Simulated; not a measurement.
# Rh (Rhodium) (111): surface energy and levels

This session takes Rh (Rhodium) and sets out to compute energy, relaxation and work function or band edges of the (111) face.

The COD entry's cell or inner coordinates are ideal or old and differ from later refinements, so a difference from it is no clean test against experiment.

Method: DFT PBE, scalar-relativistic, plane waves, PAW.

2 further runs of the same task are left out: 2 set aside as unsound or not needed.

### Step 1. Starting point

The structure is cubic, space group Fm-3m (No. 225). Conventional cell: a = 3.830 Å, b = 3.830 Å, c = 3.830 Å, α = 90.00°, β = 90.00°, γ = 90.00°. Around Rh (site symmetry m-3m) lie 12 Rh at 2.71 Å.

As a file:

```cif
data_structure
_symmetry_space_group_name_H-M 'P 1'
_symmetry_Int_Tables_number 1
_cell_length_a 2.7082
_cell_length_b 2.7082
_cell_length_c 2.7082
_cell_angle_alpha 60.000
_cell_angle_beta 60.000
_cell_angle_gamma 60.000
_cell_volume 14.05
loop_
_atom_site_label
_atom_site_type_symbol
_atom_site_fract_x
_atom_site_fract_y
_atom_site_fract_z
_atom_site_occupancy
Rh1 Rh 0.00000 0.00000 0.00000 1
```

It is the result of an earlier relaxation at this level (volume 14.05 Å³/atom; gap on the mesh: none (metal)).

### Step 2. The (111) slab

Planes are indexed in the bulk's conventional cell (Fm-3m (No. 225)), a = 3.830 Å, b = 3.830 Å, c = 3.830 Å, α = 90.00°, β = 90.00°, γ = 90.00°.

The slab is a (111) slab, 4.4 Å thick as cut, with 15 Å of vacuum; its outer planes are Rh (top) and Rh (bottom).

The slab as cut. Layers, bottom to top:

```csv
plane,atoms per cell,height over the lowest (Å)
1,Rh,0.00
2,Rh,2.21
3,Rh,4.42
```

### Step 3. The slab as cut, atoms at the bulk's places

The cell repeats along c, and a dipole correction in the vacuum removes the field between the copies.

input.yaml reads:

```yaml
crystal:
  lattice:
    - [2.7082034588, 0.0, 0.0]
    - [-1.3541017294, 2.345372994, 0.0]
    - [0.0, 0.0, 19.4224777292]
  atoms:
    - { symbol: Rh, position: [0.6666666667, 0.3333333333, 0.3861505264] }
    - { symbol: Rh, position: [0.3333333333, 0.6666666667, 0.5] }
    - { symbol: Rh, position: [0.0, 0.0, 0.6138494736] }
basis:
  ecutwfc: 420
kpoints:
  mp_grid: { grid: [15, 15, 1] }
hamiltonian:
  xc: pbe
scf:
  occupations: { method: gaussian, width: 0.1 }
output:
  forces: true
  stress: true
  eigenvalues: true
  write_density: true
  write_potential: true
  elf: true
  volumetric_format: npy
efield:
  axis: 3
  dipole_correction: true
```

The run is started by

```console
dft run input.yaml --threads 1 --pin off --max-ram 2560MiB --backend cpu --events-out ev --progress --plain --runs-dir out
```

Log:

```text
Warning: RAYON_NUM_THREADS=1 ignored (pool sized by the plan → 1); use --threads N
Engine: dft, x86_64-unknown-linux-gnu
Pseudopotentials: kind: paw
Pseudopotential: Rh, paw, valence charge 17, recommended cutoff 420 eV (normal), Rh.paw
Functional definition: PBE
  parameter kappa = 0.804
  parameter beta = 0.06672455060314922
  exchange = pbe_x(kappa = kappa, mu = beta*pi^2/3)
  correlation = pbe_c(beta = beta)
Crystal: 3 atoms, lattice volume = 123.367 Å³
Basis set: ecut = 420 eV, 2423 PW (Γ), exchange–correlation on 40×40×270 points (8 copies of the dense FFT grid, shifted against one another)
Bands: 31, of which v1, the nominal top of the filled ones, is band 26 counted from 1 (25 counted from 0)
Symmetry: 6 space group operations
k-points: 27 of 225 (time reversal used)
Non-local potential: Rh, projectors of the file, l = 0: 3, l = 1: 2, l = 2: 2, l = 3: 1
PAW form: soft (Blöchl's): semilocal exchange-correlation on the pseudo side does not see the compensation charge
PAW one-centre angular grid: Rh, 590 points (default); XC on 64 Gauss nodes
Initial density: superposition of atomic densities (neutral atoms: chi_scale 0, normalization atom), corrected by the library's trained network
Initial wavefunctions: pseudopotential atomic-orbital guess
Functional: x = pbe(κ = 0.804, μ = 0.2195149727645171), c = pbe(β = 0.06672455060314922)
SCF iter   1: F=—  HF=-19207.037974 eV  |F-HF|=—  |Δ(HF+E_count)|=         —  Δρ=7.24e-3  dr2=1.20e-1  ethr=1.77e-3  p=0.000 e·Å  D=1.05e-13 V/Å  ΔV_dip=-0.00 eV  dr2_dipole=1.35e-11  V_vac-E_F(+/−)=4.91/4.91 eV  ⟨swp⟩=8.1  Hψ=3910  notcnv=0
efield: sawtooth ramp at fractional position 0.9500 (placed from the atoms, in the widest stretch of the axis that holds none; the zero of the levels goes with the place), width 0.1000; the density the first Hamiltonian is built on has a dipole p = 0.000 e·Å; the dipole correction subtracts the counter field D = 1.05e-13 V/Å, which shifts the + side's vacuum level by -0.00 eV against the − side's; the planar-averaged density in the ramp window peaks in size at 1.1e-4 e/Å³
preconditioner: auto → LDOS  [metal: Δε(μ)=0.038 eV  Ē_g=5.425 eV  σ=0.100 eV  W_gap=0.21  n_scr=14 (ndim 8)  ℏωp=17.4 eV  f_vac=0.587  D(μ)=4.55/eV (n_scr^D=14)  β→1.0]
SCF iter   2: F=—  HF=-19207.035758 eV  |F-HF|=—  |Δ(HF+E_count)|=   2.22e-3  Δρ=4.42e-3  dr2=1.03e-2  ethr=2.36e-4  p=-0.000 e·Å  D=-6.79e-7 V/Å  ΔV_dip=0.00 eV  dr2_dipole=1.97e-7  V_vac-E_F(+/−)=5.07/5.07 eV  ⟨swp⟩=2.0  Hψ=1201  notcnv=0  defer=9
SCF iter   3: F=—  HF=-19207.034346 eV  |F-HF|=—  |Δ(HF+E_count)|=   1.41e-3  Δρ=1.82e-3  dr2=6.80e-3  ethr=2.02e-5  p=-0.000 e·Å  D=-1.77e-5 V/Å  ΔV_dip=0.00 eV  dr2_dipole=1.23e-8  V_vac-E_F(+/−)=5.09/5.09 eV  ⟨swp⟩=2.9  Hψ=1755  notcnv=0  defer=9
SCF iter   4: F=—  HF=-19207.033999 eV  |F-HF|=—  |Δ(HF+E_count)|=   3.47e-4  Δρ=7.33e-4  dr2=1.04e-3  ethr=1.33e-5  p=-0.000 e·Å  D=-6.67e-6 V/Å  ΔV_dip=0.00 eV  dr2_dipole=5.95e-10  V_vac-E_F(+/−)=5.10/5.10 eV  ⟨swp⟩=1.0  Hψ=828  notcnv=0  defer=9
SCF iter   5: F=—  HF=-19207.033960 eV  |F-HF|=—  |Δ(HF+E_count)|=   3.94e-5  Δρ=1.45e-4  dr2=4.64e-5  ethr=2.05e-6  p=0.000 e·Å  D=7.50e-7 V/Å  ΔV_dip=-0.00 eV  dr2_dipole=2.71e-8  V_vac-E_F(+/−)=5.10/5.10 eV  ⟨swp⟩=1.2  Hψ=877  notcnv=0  defer=9
SCF iter   6: F=—  HF=-19207.033977 eV  |F-HF|=—  |Δ(HF+E_count)|=   1.72e-5  Δρ=2.04e-5  dr2=3.47e-7  ethr=9.10e-8  p=-0.000 e·Å  D=-2.34e-6 V/Å  ΔV_dip=0.00 eV  dr2_dipole=2.67e-9  V_vac-E_F(+/−)=5.10/5.10 eV  ⟨swp⟩=2.2  Hψ=1248  notcnv=0  defer=9
SCF iter   7: F=—  HF=-19207.033978 eV  |F-HF|=—  |Δ(HF+E_count)|=   1.12e-6  Δρ=9.53e-6  dr2=1.75e-7  ethr=1.96e-10  p=0.000 e·Å  D=2.01e-6 V/Å  ΔV_dip=-0.00 eV  dr2_dipole=2.96e-9  V_vac-E_F(+/−)=5.10/5.10 eV  ⟨swp⟩=16.5  Hψ=7743  notcnv=0
SCF iter   8: F=-19207.033978 eV  HF=-19207.033978 eV  |F-HF|=4.41e-9  |Δ(HF+E_count)|=   5.73e-8  Δρ=4.22e-6  dr2=1.76e-8  ethr=1.96e-10  p=-0.000 e·Å  D=-3.79e-7 V/Å  ΔV_dip=0.00 eV  dr2_dipole=4.51e-11  V_vac-E_F(+/−)=5.10/5.10 eV  ⟨swp⟩=11.8  Hψ=6502  notcnv=0
SCF 1 converged in 8 iterations: F = -19207.033978 eV  dr2 = 1.76e-8
WARN: The output density's exchange-correlation potential varies sharply where the density is thin. Do not read a vacuum level from v_tot or v_xc, or from such a field of the output density. On a cell that repeats whose density bears no net charge and no dipole along the vacuum's axis use v_es (v_loc + v_h of the components); under efield.dipole_correction with no amplitude use v_es + v_field, which holds any external_charges[].barrier, or the levels of the report's work_function block, which leave it out; under a non-zero efield.amplitude the vacuum is tilted and has no level; on a cell that repeats and bears such a dipole with no correction it is tilted too, and efield.dipole_correction with no amplitude gives each side of its ramp a level where efield: is served; in a cell that repeats whose density bears a net charge (total_charge, or a fill off its count) it is curved and has none; of a slab under crystal.periodic whose density bears no net charge use v_es, which has a level on each side, short of where the two are joined; of another it falls or rises all the way out and has none; of a slab beside external_charges read slab_vacuum_level instead, which it has where they leave it neutral. The grid or the basis barely resolves most such structure, and the values can differ between equally converged runs; as a rule a tighter scf.convergence.dr2_threshold does not remove it. Where the density itself ripples (under the LDA too) a higher basis.ecutwfc lessens it. The files hold the spikes' plane waves up to the density's cutoff. Files: v_tot_of_output_density and the like, and their columns of v_z.tsv (output.write_potential); v_xc_of_output_density and the like, and their columns of v_comp_z.tsv (output.write_potential_components). Measured: with its Gaussian average of σ = 0.25 Å subtracted twice, the exchange-correlation potential is over 0.1 eV at 1 of the grid points where the equally averaged density (valence and model cores) is under 1e-3 e/Å³, and 0.108 eV at the most among them, at an averaged density of 2.2e-8 e/Å³. See output.write_potential in the manual, Limitations
SCF converged after 8 iterations
Free energy (F): -19207.033978 eV
Harris-Foulkes:  -19207.033978 eV  (|F-HF|=4.41e-9)
Internal energy: -19207.007604 eV  (E = F + TS)
E sigma→0 (E₀):  -19207.020791 eV
Entropy (-TS):   -0.026374 eV (-8.791 meV/atom)
Fermi energy:    4.111800 eV
Dipole field:    D = -0.000012 V/Å  (p = -0.000008 e·Å, saw-weighted, corrected)
Work function:   Φ+ = 5.0994 eV   Φ− = 5.0992 eV
Levels:          The Fermi level and band energies are counted from a zero that moves with the ramp; work functions are not
--- Per-component energies (eV) ---
  E_band       = -1168.343266
  E_kinetic    = 1714.509618
  E_local      = -58898.463446  (includes V_loc(G=0)·N_el)
  E_nonlocal   = 1066.919731
  E_hartree    = 28297.063974
  E_xc         = -661.961014
  E_vxc        = -830.496517  (∫ρ·V_xc dr)
  E_paw        = -10761.743862  (= ΣΔE_a)
  E_vpaw       = -814.933957  (= ΣTr[D̂ρ^β])
  E_aug_tail   = 0.002604  (compensation charges beyond the density's cutoff)
  E_efield     = 0.000000  (sawtooth field / dipole correction)
  E_vefield    = 0.000000  (∫n·V_field dr)
  E_ewald      = 20036.664792
  E_smearing   = -0.026374  (= −TS)
  E_closure    = 0.000000  (closes the sum)
  Σ components = -19207.033978   (vs F -19207.033978, Δ=0.00e0)
--- Forces (eV/Å), atoms counted from 1 ---
  atom   1  Rh     0.00000000     0.00000000     0.48526205
  atom   2  Rh     0.00000000    -0.00000000     0.00000045
  atom   3  Rh     0.00000000    -0.00000000    -0.48526224
  max |Σ_I F_I| component: 2.54e-7 eV/Å
--- Stress (GPa, compression-positive) ---
       -3.315719       0.000000       0.000000
        0.000000      -3.315719      -0.000000
        0.000000      -0.000000      -2.787612
  P = ⅓ Tr σ = -3.1397 GPa (-31.397 kbar)
--- Band table (eV; the first three rows and the last of 27) ---
  k-point 0: bands = ["-74.7511", "-74.2553", "-74.2526", "-42.7204", "-42.3407", "-42.3407", "-42.0542", "-41.9640", "-41.8983", "-41.8983", "-41.8956", "-41.8956", "-2.8762", "-1.4919", "-1.4004", "1.1512", "1.2338", "1.2338", "1.6063", "1.6063", "1.6163", "1.8487", "1.8487", "3.2159", "3.2159", "3.8289", "3.8289", "3.8342", "4.4836", "4.4836", "5.1813"]
  k-point 1: bands = ["-74.7481", "-74.2524", "-74.2497", "-42.7152", "-42.3661", "-42.3464", "-42.0486", "-41.9657", "-41.9190", "-41.9180", "-41.9038", "-41.9009", "-2.7238", "-1.3617", "-1.2494", "1.0950", "1.1580", "1.3410", "1.3417", "1.6887", "1.7763", "1.7970", "1.9610", "3.0873", "3.1649", "3.3278", "3.8307", "3.8865", "4.4882", "4.5286", "5.9299"]
  k-point 2: bands = ["-74.7395", "-74.2440", "-74.2416", "-42.7009", "-42.4355", "-42.3623", "-42.0353", "-41.9913", "-41.9828", "-41.9542", "-41.9192", "-41.9158", "-2.2983", "-1.0219", "-0.8424", "0.7613", "0.9797", "1.1842", "1.6479", "1.6965", "1.7892", "1.9004", "2.2880", "2.6412", "3.0099", "3.0819", "3.5746", "3.8159", "4.5011", "5.2590", "7.0076"]
  k-point 26: bands = ["-74.6715", "-74.1780", "-74.1780", "-42.7191", "-42.7191", "-42.6073", "-42.2623", "-42.2554", "-42.2554", "-42.2072", "-41.9599", "-41.9599", "-0.2819", "-0.2819", "-0.1249", "0.4295", "0.4295", "1.3929", "1.7671", "1.7671", "1.7725", "1.7841", "3.0047", "3.0047", "4.0817", "4.0817", "4.3470", "11.2168", "11.2168", "11.4283", "12.1328"]
```

It took 16 s on 1 thread of Intel Xeon Platinum 8488C (Sapphire Rapids), shared host; peak memory 0.43 GiB.

From the log: work function 5.10 eV.

Plane-averaged electrostatic potential energy of an electron across the slab, counted from the Fermi level:

(z (Å), V (eV)): (1.73, 5.10), (2.01, 5.10), (2.30, 5.10), (2.59, 5.10), (3.17, 5.10), (3.45, 5.10), (3.74, 5.10), (4.03, 5.09), (4.32, 5.08), (4.60, 5.07), (4.89, 5.03), (5.47, 4.81), (5.75, 4.48), (6.04, 3.79), (6.33, 2.30), (6.62, -1.38), (6.91, -10.48), (7.19, -20.84), (7.77, -21.91), (8.06, -12.04), (8.34, -2.82), (8.63, -0.41), (8.92, -4.36), (9.21, -14.49), (9.50, -23.56), (10.07, -19.65), (10.36, -9.00), (10.65, -1.46), (10.93, -0.77), (11.22, -6.80), (11.51, -17.43), (11.80, -24.79), (12.37, -16.00), (12.66, -5.29), (12.95, 0.96), (13.24, 3.19), (13.52, 4.20), (13.81, 4.68), (14.10, 4.90), (14.67, 5.05), (14.96, 5.08), (15.25, 5.09), (15.54, 5.09), (15.83, 5.10), (16.11, 5.10), (16.40, 5.10), (16.98, 5.10), (17.26, 5.10), (17.55, 5.10), (17.84, 5.10)

Density in a lattice plane of the grid's cell (edges 2.71 and 19.42 Å, at 0.000 of the third edge), which holds Rh.

Ten even steps from ' ' (0.00 e/Å³) to '@' (12.12 e/Å³):
```
            
            
            
            
            
            
::..      ..
@@++      ++
            
      ..    
            
      ..    
            
            
            
            
            
            
            
            
```
Columns run along the first of these edges and rows up along the second, over one cell in 6 and 20 even steps from the bottom left corner. Atoms in the plane (fractional): Rh at (0.00, 0.61).

ELF in the same plane.

Ten even steps from ' ' (0.00) to '@' (0.76):
```
            
            
            
            
            
............
##++------++
@@@@==--==@@
------::----
--::==**==::
::::------::
--::--++--::
------------
::..........
            
            
            
            
            
            
```
Columns run along the first of these edges and rows up along the second, over one cell in 6 and 20 even steps from the bottom left corner. Atoms in the plane (fractional): Rh at (0.00, 0.61).

Both are smooth fields of the valence electrons: close to the nuclei they are not physical.

(Continued in part 2 of 2.)
